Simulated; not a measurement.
# BeMgH (doublet): one geometry, many settings at distance Mg2–H3 = 2.808 Å

What do other methods and options give for BeMgH (doublet) at this geometry, and how long do they take?

Program: an electronic-structure code, Gaussian basis. Level of theory: the settings change from run to run. These are calculated values, not measurements.

33 further runs of the same task are left out: 12 for a known fault of the program, 14 that didn't finish, 7 set aside as unsound or not needed.

**1. The system**

The geometry derives from a PBE0/def2-TZVP stationary point (not a proven minimum). One bond is set to the value named and the two fragments are kept rigid.

3 atoms, charge 0, spin multiplicity 2.

Atoms are counted from 1 here; the program's logs count them from 0.

No contacts short enough for the rule that draws bonds.

**2. HF/cc-pVDZ**

File in.yaml:

```yaml
crystal:
  periodic: [false, false, false]
  atoms:
    - {symbol: Be, position_ang: [0.000000, 0.000000, -2.659143]}
    - {symbol: Mg, position_ang: [0.000000, 0.000000, -0.074429]}
    - {symbol: H, position_ang: [0.000000, 0.000000, 2.733571]}
basis:
  gaussian: {orbitals: cc-pVDZ}
magnetization: {spin_polarized: true, initial_magnetization: 1}
hamiltonian: {xc: hf}
scf: {lower_state_search: full}
output: {orbitals: {seedname: orbitals}}
```

Launch:

```
$ dft run in.yaml --threads 1 --pin off --events-out ev --progress --plain --max-ram 2393MiB
```

Log:

```text
Functional definition: HF
  name "HF"
  cite "Fock, Z. Phys. 61, 126 (1930) doi:10.1007/BF01340294"
  parent pbe
  exchange = exact_x
  correlation = 0
336 factors; integrals over basis functions are off by at most 9.0e-4 eV
mean field evaluation 1: about -5839.8206 eV, gradient 7.1e0 eV
mean field evaluation 2: about -5839.8417 eV, gradient 7.1e0 eV
mean field evaluation 4: about -5841.4140 eV, gradient 2.3e0 eV
mean field evaluation 8: about -5841.9398 eV, gradient 3.1e-1 eV
mean field evaluation 16: about -5841.9469 eV, gradient 1.7e-5 eV
mean field evaluation 32: about -5841.1251 eV, gradient 2.7e0 eV
mean field evaluation 64: about -5840.9683 eV, gradient 3.7e0 eV
mean field evaluation 96: about -5838.8290 eV, gradient 5.7e0 eV
mean field evaluation 128: about -5840.2401 eV, gradient 4.3e0 eV
mean field evaluation 160: about -5841.3820 eV, gradient 1.4e0 eV
mean field -5841.94692323 eV, -214.6875896148 hartree, gradient 1.7e-5 eV, S^2 1.256320; 6 other end points of the search recorded, 0 dependent functions left out
reference -5841.94692323 eV, -214.6875896148 hartree; 9, 8 occupied and 28, 29 virtual orbitals, 336 factors
Total energy: -5841.94692323 eV, -214.6875896148 hartree
```

Run time: 0.73 s. Hardware: 1 thread of AMD EPYC 7B13, shared host.

From the report: ⟨S²⟩ of the determinant 1.256 (pure doublet: 0.75). The determinant is far from a pure spin state, so its energy mixes those of several spin states (harmless only where they are near-degenerate, as at dissociation).

**3. MP2 on ROHF/6-31G***

File in.yaml:

```yaml
crystal:
  periodic: [false, false, false]
  atoms:
    - {symbol: Be, position_ang: [0.000000, 0.000000, -2.659143]}
    - {symbol: Mg, position_ang: [0.000000, 0.000000, -0.074429]}
    - {symbol: H, position_ang: [0.000000, 0.000000, 2.733571]}
basis:
  gaussian: {orbitals: "6-31G*"}
magnetization: {spin_polarized: false, initial_magnetization: 1}
hamiltonian: {pseudopotentials: {relativity: scalar}}
correlation: {method: mp2, electrons: outside_noble_gas}
```

The command is unchanged.

Log:

```text
Functional definition: HF
  name "HF"
  cite "Fock, Z. Phys. 61, 126 (1930) doi:10.1007/BF01340294"
  parent pbe
  exchange = exact_x
  correlation = 0
308 factors; integrals over basis functions are off by at most 8.7e-4 eV
mean field evaluation 1: about -5846.9628 eV, gradient 8.2e0 eV
mean field evaluation 2: about -5846.9859 eV, gradient 8.3e0 eV
mean field evaluation 4: about -5848.1353 eV, gradient 1.4e0 eV
mean field evaluation 8: about -5848.1063 eV, gradient 5.2e-1 eV
mean field evaluation 16: about -5848.7421 eV, gradient 5.0e-6 eV
mean field evaluation 32: about -5848.3419 eV, gradient 1.4e-6 eV
mean field evaluation 64: about -5848.0295 eV, gradient 2.9e0 eV
mean field -5848.74209888 eV, -214.9373077140 hartree, gradient 1.8e-6 eV, S^2 0.750000; 9 other end points of the search recorded, 0 dependent functions left out
mean field evaluation 96: about -5849.2040 eV, gradient 3.9e-1 eV
unrestricted determinant -5849.21211627 eV, -214.9545805346 hartree, S^2 1.2594
6 core orbitals not correlated: weight in the atoms' cores, before any rotation towards them, 1.000 or more for the frozen orbitals, at most 0.000 for the correlated occupied ones
reference -5848.74209888 eV, -214.9373077140 hartree; 3, 2 occupied and 27, 28 virtual orbitals, 308 factors
second order -1.35088595 eV of doubles, -0.02128699 eV of singles
Total energy: -5850.11427182 eV, -214.9877341395 hartree
Relativity: scalar
```

Run time: 0.42 s. Hardware: 1 thread of AMD EPYC 7B13, shared host.

**4. CCSD(T)/def2-SVP**

File in.yaml:

```yaml
crystal:
  periodic: [false, false, false]
  atoms:
    - {symbol: Be, position_ang: [0.000000, 0.000000, -2.659143]}
    - {symbol: Mg, position_ang: [0.000000, 0.000000, -0.074429]}
    - {symbol: H, position_ang: [0.000000, 0.000000, 2.733571]}
basis:
  gaussian: {orbitals: def2-SVP}
magnetization: {spin_polarized: false, initial_magnetization: 1}
hamiltonian: {xc: {name: PBE0}}
correlation: {method: ccsd_t, electrons: outside_noble_gas}
```

The command is unchanged.

Log:

```text
Functional definition: PBE0
  name "PBE0"
  cite "Adamo & Barone, J. Chem. Phys. 110, 6158 (1999) doi:10.1063/1.478522"
  cite "Perdew, Burke & Ernzerhof, Phys. Rev. Lett. 77, 3865 (1996) doi:10.1103/PhysRevLett.77.3865"
  parent pbe
  parameter a = 0.25
  parameter kappa = 0.804
  parameter beta = 0.06672455060314922
  exchange = (1 - a)*pbe_x(kappa = kappa, mu = beta*pi^2/3) + a*exact_x
  correlation = pbe_c(beta = beta)
323 factors; integrals over basis functions are off by at most 3.5e-4 eV
mean field evaluation 1: about -5849.2520 eV, gradient 1.3e1 eV
mean field evaluation 2: about -5849.2688 eV, gradient 1.3e1 eV
mean field evaluation 4: about -5850.8701 eV, gradient 5.9e0 eV
mean field evaluation 8: about -5851.2854 eV, gradient 9.1e-1 eV
mean field evaluation 16: about -5851.3167 eV, gradient 1.1e-2 eV
mean field evaluation 32: about -5850.6716 eV, gradient 3.3e0 eV
mean field evaluation 64: about -5850.1409 eV, gradient 1.6e0 eV
mean field -5851.31668990 eV, -215.0319221890 hartree, gradient 2.7e-6 eV, S^2 0.750000; 4 other end points of the search recorded, 0 dependent functions left out
unrestricted determinant -5839.51911865 eV, -214.5983694422 hartree, S^2 1.2573
6 core orbitals not correlated: weight in the atoms' cores, before any rotation towards them, 1.000 or more for the frozen orbitals, at most 0.000 for the correlated occupied ones
reference -5838.81742330 eV, -214.5725826137 hartree; 3, 2 occupied and 23, 24 virtual orbitals, 323 factors
second order -1.54170131 eV of doubles, -0.17758078 eV of singles
cycle   1  -2.10460126 eV  change   -3.9e-1 eV  update   9.1e-2
cycle   2  -2.36154713 eV  change   -2.6e-1 eV  update   4.8e-2
cycle   3  -2.42449000 eV  change   -6.3e-2 eV  update   2.7e-2
cycle   4  -2.45083548 eV  change   -2.6e-2 eV  update   1.7e-2
cycle   5  -2.46299628 eV  change   -1.2e-2 eV  update   1.0e-2
cycle   6  -2.46549523 eV  change   -2.5e-3 eV  update   6.5e-3
cycle   7  -2.46738131 eV  change   -1.9e-3 eV  update   4.0e-3
cycle   8  -2.47046430 eV  change   -3.1e-3 eV  update   1.9e-3
cycle   9  -2.47083202 eV  change   -3.7e-4 eV  update   9.2e-4
cycle  10  -2.47058646 eV  change    2.5e-4 eV  update   4.5e-4
cycle  11  -2.47063785 eV  change   -5.1e-5 eV  update   2.4e-4
cycle  12  -2.47064078 eV  change   -2.9e-6 eV  update   1.2e-4
cycle  13  -2.47069432 eV  change   -5.4e-5 eV  update   5.9e-5
cycle  14  -2.47066920 eV  change    2.5e-5 eV  update   3.3e-5
cycle  15  -2.47065532 eV  change    1.4e-5 eV  update   1.6e-5
cycle  16  -2.47065336 eV  change    2.0e-6 eV  update   8.5e-6
cycle  17  -2.47065427 eV  change   -9.1e-7 eV  update   4.5e-6
perturbative correction -0.07896181 eV, -0.0029017929 hartree
Total energy: -5841.36703938 eV, -214.6662792763 hartree
```

Wall time 2.4 s (1 thread of AMD EPYC 7B13, shared host).

From the report: correlation -2.5496 eV; T1 0.052; largest double amplitude 0.17. The orbitals are Kohn-Sham ones, so correlation energy and T1 don't compare with those on Hartree-Fock orbitals.

**5. CCSDT(Q)/pcseg-2**

Changes to in.yaml since step 4:

```diff
@@ -7,5 +7,6 @@
 basis:
-  gaussian: {orbitals: def2-SVP}
+  gaussian: {orbitals: pcseg-2}
 magnetization: {spin_polarized: false, initial_magnetization: 1}
 hamiltonian: {xc: {name: PBE0}}
-correlation: {method: ccsd_t, electrons: outside_noble_gas}
+correlation: {method: ccsdt_q, electrons: outside_noble_gas}
+output: {forces: true}
```

The command is unchanged.

Log:

```text
Functional definition: PBE0
  name "PBE0"
  cite "Adamo & Barone, J. Chem. Phys. 110, 6158 (1999) doi:10.1063/1.478522"
  cite "Perdew, Burke & Ernzerhof, Phys. Rev. Lett. 77, 3865 (1996) doi:10.1103/PhysRevLett.77.3865"
  parent pbe
  parameter a = 0.25
  parameter kappa = 0.804
  parameter beta = 0.06672455060314922
  exchange = (1 - a)*pbe_x(kappa = kappa, mu = beta*pi^2/3) + a*exact_x
  correlation = pbe_c(beta = beta)
678 factors; integrals over basis functions are off by at most 2.2e-7 eV
mean field evaluation 1: about -5851.5596 eV, gradient 1.4e1 eV
mean field evaluation 2: about -5851.5747 eV, gradient 1.4e1 eV
mean field evaluation 4: about -5853.3360 eV, gradient 6.3e0 eV
mean field evaluation 8: about -5853.7556 eV, gradient 9.4e-1 eV
mean field evaluation 16: about -5853.7908 eV, gradient 3.1e-2 eV
mean field evaluation 32: about -5853.7788 eV, gradient 7.7e-1 eV
mean field evaluation 64: about -5851.0532 eV, gradient 1.3e1 eV
mean field -5853.79086153 eV, -215.1228463193 hartree, gradient 2.2e-6 eV, S^2 0.750000; 6 other end points of the search recorded, 0 dependent functions left out
mean field evaluation 96: about -5839.6817 eV, gradient 7.3e0 eV
mean field evaluation 128: about -5840.9311 eV, gradient 7.0e-3 eV
mean field evaluation 160: about -5840.7596 eV, gradient 4.7e-3 eV
6 core orbitals not correlated: weight in the atoms' cores, before any rotation towards them, 1.000 or more for the frozen orbitals, at most 0.000 for the correlated occupied ones
reference -5840.98897892 eV, -214.6523858106 hartree; 3, 2 occupied and 39, 40 virtual orbitals, 678 factors
second order -1.77221270 eV of doubles, -0.19773175 eV of singles
cycle   1  -2.31205224 eV  change   -3.4e-1 eV  update   9.3e-2
cycle   2  -2.57256672 eV  change   -2.6e-1 eV  update   5.3e-2
cycle   3  -2.70141256 eV  change   -1.3e-1 eV  update   3.7e-2
cycle   4  -2.72694609 eV  change   -2.6e-2 eV  update   2.3e-2
cycle   5  -2.75740565 eV  change   -3.0e-2 eV  update   1.6e-2
cycle   6  -2.77522332 eV  change   -1.8e-2 eV  update   1.1e-2
cycle   7  -2.77264199 eV  change    2.6e-3 eV  update   7.2e-3
cycle   8  -2.77784696 eV  change   -5.2e-3 eV  update   4.9e-3
cycle   9  -2.78582261 eV  change   -8.0e-3 eV  update   2.4e-3
cycle  10  -2.78367894 eV  change    2.1e-3 eV  update   1.2e-3
cycle  11  -2.78427760 eV  change   -6.0e-4 eV  update   6.9e-4
cycle  12  -2.78429034 eV  change   -1.3e-5 eV  update   3.5e-4
cycle  13  -2.78440381 eV  change   -1.1e-4 eV  update   2.1e-4
cycle  14  -2.78455993 eV  change   -1.6e-4 eV  update   1.1e-4
cycle  15  -2.78457840 eV  change   -1.8e-5 eV  update   6.1e-5
cycle  16  -2.78456847 eV  change    9.9e-6 eV  update   4.0e-5
cycle  17  -2.78454436 eV  change    2.4e-5 eV  update   2.3e-5
cycle  18  -2.78453970 eV  change    4.7e-6 eV  update   1.3e-5
cycle  19  -2.78454335 eV  change   -3.6e-6 eV  update   7.5e-6
cycle  20  -2.78455614 eV  change   -1.3e-5 eV  update   5.6e-6
cycle  21  -2.78456150 eV  change   -5.4e-6 eV  update   3.0e-6
cycle  22  -2.78456460 eV  change   -3.1e-6 eV  update   1.9e-6
cycle  23  -2.78456521 eV  change   -6.1e-7 eV  update   1.1e-6
cycle  24  -2.78456521 eV  change  -6.3e-10 eV  update   7.6e-7
cycle  25  -2.78456516 eV  change    4.5e-8 eV  update   4.6e-7
perturbative correction -0.00500589 eV, -0.0001839631 hartree
the calculation of the forces begins
Total energy: -5843.77854997 eV, -214.7549006560 hartree
Atom 0 at     0.000000     0.000000    -2.659143 Å, force     0.000000    -0.000000    -0.213847 eV/Å
Atom 1 at     0.000000     0.000000    -0.074429 Å, force    -0.000000     0.000000     1.455519 eV/Å
Atom 2 at     0.000000     0.000000     2.733571 Å, force     0.000000    -0.000000    -1.241672 eV/Å
Dipole moment:    -0.000000     0.000000    -0.525276 e Å
```

It took 55 s on 1 thread of AMD EPYC 7B13, shared host; peak memory 0.98 GiB.

From the report: correlation -2.7896 eV; T1 0.066; largest double amplitude 0.21. The orbitals are Kohn-Sham ones, so correlation energy and T1 don't compare with those on Hartree-Fock orbitals.

**6. CCSDT/cc-pVDZ**

File in.yaml:

```yaml
crystal:
  periodic: [false, false, false]
  atoms:
    - {symbol: Be, position_ang: [0.000000, 0.000000, -2.659143]}
    - {symbol: Mg, position_ang: [0.000000, 0.000000, -0.074429]}
    - {symbol: H, position_ang: [0.000000, 0.000000, 2.733571]}
basis:
  gaussian: {orbitals: cc-pVDZ}
magnetization: {spin_polarized: true, initial_magnetization: 1}
hamiltonian: {xc: {name: PBE}}
correlation: {method: ccsdt, electrons: valence, diis_vectors: 1}
```

The command is unchanged.

Log:

```text
Functional definition: PBE
  name "PBE"
  cite "Perdew, Burke & Ernzerhof, Phys. Rev. Lett. 77, 3865 (1996) doi:10.1103/PhysRevLett.77.3865"
  parent pbe
  parameter kappa = 0.804
  parameter beta = 0.06672455060314922
  exchange = pbe_x(kappa = kappa, mu = beta*pi^2/3)
  correlation = pbe_c(beta = beta)
652 factors; integrals over basis functions are off by at most 1.6e-7 eV
mean field evaluation 1: about -5850.6277 eV, gradient 1.1e1 eV
mean field evaluation 2: about -5850.6265 eV, gradient 1.1e1 eV
mean field evaluation 4: about -5851.7872 eV, gradient 8.3e0 eV
mean field evaluation 8: about -5853.1180 eV, gradient 4.5e-1 eV
mean field evaluation 16: about -5853.1279 eV, gradient 1.9e-4 eV
mean field evaluation 32: about -5853.1279 eV, gradient 3.0e-3 eV
mean field evaluation 64: about -5851.6776 eV, gradient 3.6e0 eV
mean field evaluation 96: about -5851.9931 eV, gradient 7.3e-1 eV
mean field evaluation 128: about -5834.1531 eV, gradient 2.0e1 eV
mean field evaluation 160: about -5853.1279 eV, gradient 2.0e-6 eV
mean field -5853.12786275 eV, -215.0984815634 hartree, gradient 2.0e-6 eV, S^2 0.819761; 11 other end points of the search recorded, 0 dependent functions left out
1 core orbitals not correlated: weight in the atoms' cores, before any rotation towards them, 1.000 or more for the frozen orbitals, at most 0.000 for the correlated occupied ones
reference -5841.29998324 eV, -214.6638150086 hartree; 8, 7 occupied and 28, 29 virtual orbitals, 652 factors
second order -1.79440410 eV of doubles, -0.29406221 eV of singles
cycle   1  -2.43188486 eV  change   -3.4e-1 eV  update   8.8e-2
cycle   2  -2.71306778 eV  change   -2.8e-1 eV  update   5.0e-2
cycle   3  -2.74365917 eV  change   -3.1e-2 eV  update   3.2e-2
cycle   4  -2.79561083 eV  change   -5.2e-2 eV  update   2.2e-2
cycle   5  -2.81346757 eV  change   -1.8e-2 eV  update   1.8e-2
cycle   6  -2.84315991 eV  change   -3.0e-2 eV  update   1.4e-2
cycle   7  -2.84900121 eV  change   -5.8e-3 eV  update   1.1e-2
cycle   8  -2.85890430 eV  change   -9.9e-3 eV  update   7.8e-3
cycle   9  -2.86046169 eV  change   -1.6e-3 eV  update   6.7e-3
cycle  10  -2.86626214 eV  change   -5.8e-3 eV  update   5.3e-3
cycle  11  -2.86852886 eV  change   -2.3e-3 eV  update   4.4e-3
cycle  12  -2.87192581 eV  change   -3.4e-3 eV  update   3.4e-3
cycle  13  -2.87255780 eV  change   -6.3e-4 eV  update   2.9e-3
cycle  14  -2.87431888 eV  change   -1.8e-3 eV  update   2.3e-3
cycle  15  -2.87543517 eV  change   -1.1e-3 eV  update   2.0e-3
cycle  16  -2.87667449 eV  change   -1.2e-3 eV  update   1.6e-3
cycle  17  -2.87708221 eV  change   -4.1e-4 eV  update   1.4e-3
cycle  18  -2.87774650 eV  change   -6.6e-4 eV  update   1.1e-3
cycle  19  -2.87829533 eV  change   -5.5e-4 eV  update   9.5e-4
cycle  20  -2.87882992 eV  change   -5.3e-4 eV  update   7.8e-4
cycle  21  -2.87905352 eV  change   -2.2e-4 eV  update   6.6e-4
cycle  22  -2.87933415 eV  change   -2.8e-4 eV  update   5.5e-4
cycle  23  -2.87958754 eV  change   -2.5e-4 eV  update   4.7e-4
cycle  24  -2.87984108 eV  change   -2.5e-4 eV  update   3.9e-4
cycle  25  -2.87995636 eV  change   -1.2e-4 eV  update   3.3e-4
cycle  26  -2.88008126 eV  change   -1.2e-4 eV  update   2.8e-4
cycle  27  -2.88019467 eV  change   -1.1e-4 eV  update   2.4e-4
cycle  28  -2.88031793 eV  change   -1.2e-4 eV  update   2.0e-4
cycle  29  -2.88037768 eV  change   -6.0e-5 eV  update   1.7e-4
cycle  30  -2.88043516 eV  change   -5.7e-5 eV  update   1.5e-4
cycle  31  -2.88048524 eV  change   -5.0e-5 eV  update   1.3e-4
cycle  32  -2.88054468 eV  change   -5.9e-5 eV  update   1.1e-4
cycle  33  -2.88057635 eV  change   -3.2e-5 eV  update   9.2e-5
cycle  34  -2.88060350 eV  change   -2.7e-5 eV  update   7.9e-5
cycle  35  -2.88062549 eV  change   -2.2e-5 eV  update   6.8e-5
cycle  36  -2.88065346 eV  change   -2.8e-5 eV  update   5.9e-5
cycle  37  -2.88067035 eV  change   -1.7e-5 eV  update   5.1e-5
cycle  38  -2.88068373 eV  change   -1.3e-5 eV  update   4.4e-5
cycle  39  -2.88069343 eV  change   -9.7e-6 eV  update   3.8e-5
cycle  40  -2.88070636 eV  change   -1.3e-5 eV  update   3.3e-5
cycle  41  -2.88071536 eV  change   -9.0e-6 eV  update   2.9e-5
cycle  42  -2.88072225 eV  change   -6.9e-6 eV  update   2.5e-5
cycle  43  -2.88072645 eV  change   -4.2e-6 eV  update   2.2e-5
cycle  44  -2.88073234 eV  change   -5.9e-6 eV  update   1.9e-5
cycle  45  -2.88073687 eV  change   -4.5e-6 eV  update   1.7e-5
cycle  46  -2.88074063 eV  change   -3.8e-6 eV  update   1.5e-5
cycle  47  -2.88074258 eV  change   -2.0e-6 eV  update   1.3e-5
cycle  48  -2.88074529 eV  change   -2.7e-6 eV  update   1.1e-5
cycle  49  -2.88074751 eV  change   -2.2e-6 eV  update   9.9e-6
cycle  50  -2.88074967 eV  change   -2.2e-6 eV  update   8.6e-6
cycle  51  -2.88075052 eV  change   -8.5e-7 eV  update   7.5e-6
cycle  52  -2.88075182 eV  change   -1.3e-6 eV  update   6.6e-6
cycle  53  -2.88075287 eV  change   -1.0e-6 eV  update   5.8e-6
cycle  54  -2.88075402 eV  change   -1.1e-6 eV  update   5.1e-6
cycle  55  -2.88075447 eV  change   -4.6e-7 eV  update   4.4e-6
cycle  56  -2.88075508 eV  change   -6.1e-7 eV  update   3.9e-6
cycle  57  -2.88075555 eV  change   -4.7e-7 eV  update   3.5e-6
cycle  58  -2.88075620 eV  change   -6.5e-7 eV  update   3.0e-6
cycle  59  -2.88075640 eV  change   -2.0e-7 eV  update   2.7e-6
cycle  60  -2.88075677 eV  change   -3.7e-7 eV  update   2.3e-6
cycle  61  -2.88075698 eV  change   -2.1e-7 eV  update   2.1e-6
cycle  62  -2.88075733 eV  change   -3.6e-7 eV  update   1.8e-6
cycle  63  -2.88075745 eV  change   -1.1e-7 eV  update   1.6e-6
Total energy: -5844.18074068 eV, -214.7696808920 hartree
```

Run time: 38 s. Hardware: 1 thread of AMD EPYC 7B13, shared host.

From the report: ⟨S²⟩ of the determinant 0.820 (pure doublet: 0.75); correlation -2.8808 eV; T1 0.014; largest double amplitude 0.18. The orbitals are Kohn-Sham ones, so correlation energy and T1 don't compare with those on Hartree-Fock orbitals.

**7. All runs side by side**

Where basis and cores are those of an earlier FCI/cc-pVDZ run (-5844.0604 eV), and the state is the same kind, the miss against it is given.

```csv
level,correlated,functions,energy (eV),from FCI (meV),time
HF/cc-pVDZ,,37,-5841.9469,2113.4,0.73 s
MP2 on ROHF/6-31G* (relativity set),outside noble gas,36,-5850.1143,,0.42 s
CCSD(T)/def2-SVP (on PBE0 orbitals),outside noble gas,32,-5841.3670,,2.4 s
CCSDT(Q)/pcseg-2 (on PBE0 orbitals),outside noble gas,48,-5843.7785,,55 s
CCSDT/cc-pVDZ (on PBE orbitals),valence,37,-5844.1807,,38 s
```

**8. Summary of results**

| quantity | value |
| --- | --- |
| runs | 5 |
| quickest | MP2 on ROHF/6-31G* (relativity set), 0.42 s |
| slowest | CCSDT(Q)/pcseg-2 (on PBE0 orbitals), 55 s |

What this shows: Total energies in different bases, with other cores or another treatment of relativity can't be set against each other. CCSDT(Q)/pcseg-2 (on PBE0 orbitals) took 131 times as long as MP2 on ROHF/6-31G* (relativity set); the jobs differ in more than the method. Hartree-Fock, CASSCF and CASCI lack dynamic correlation by design.
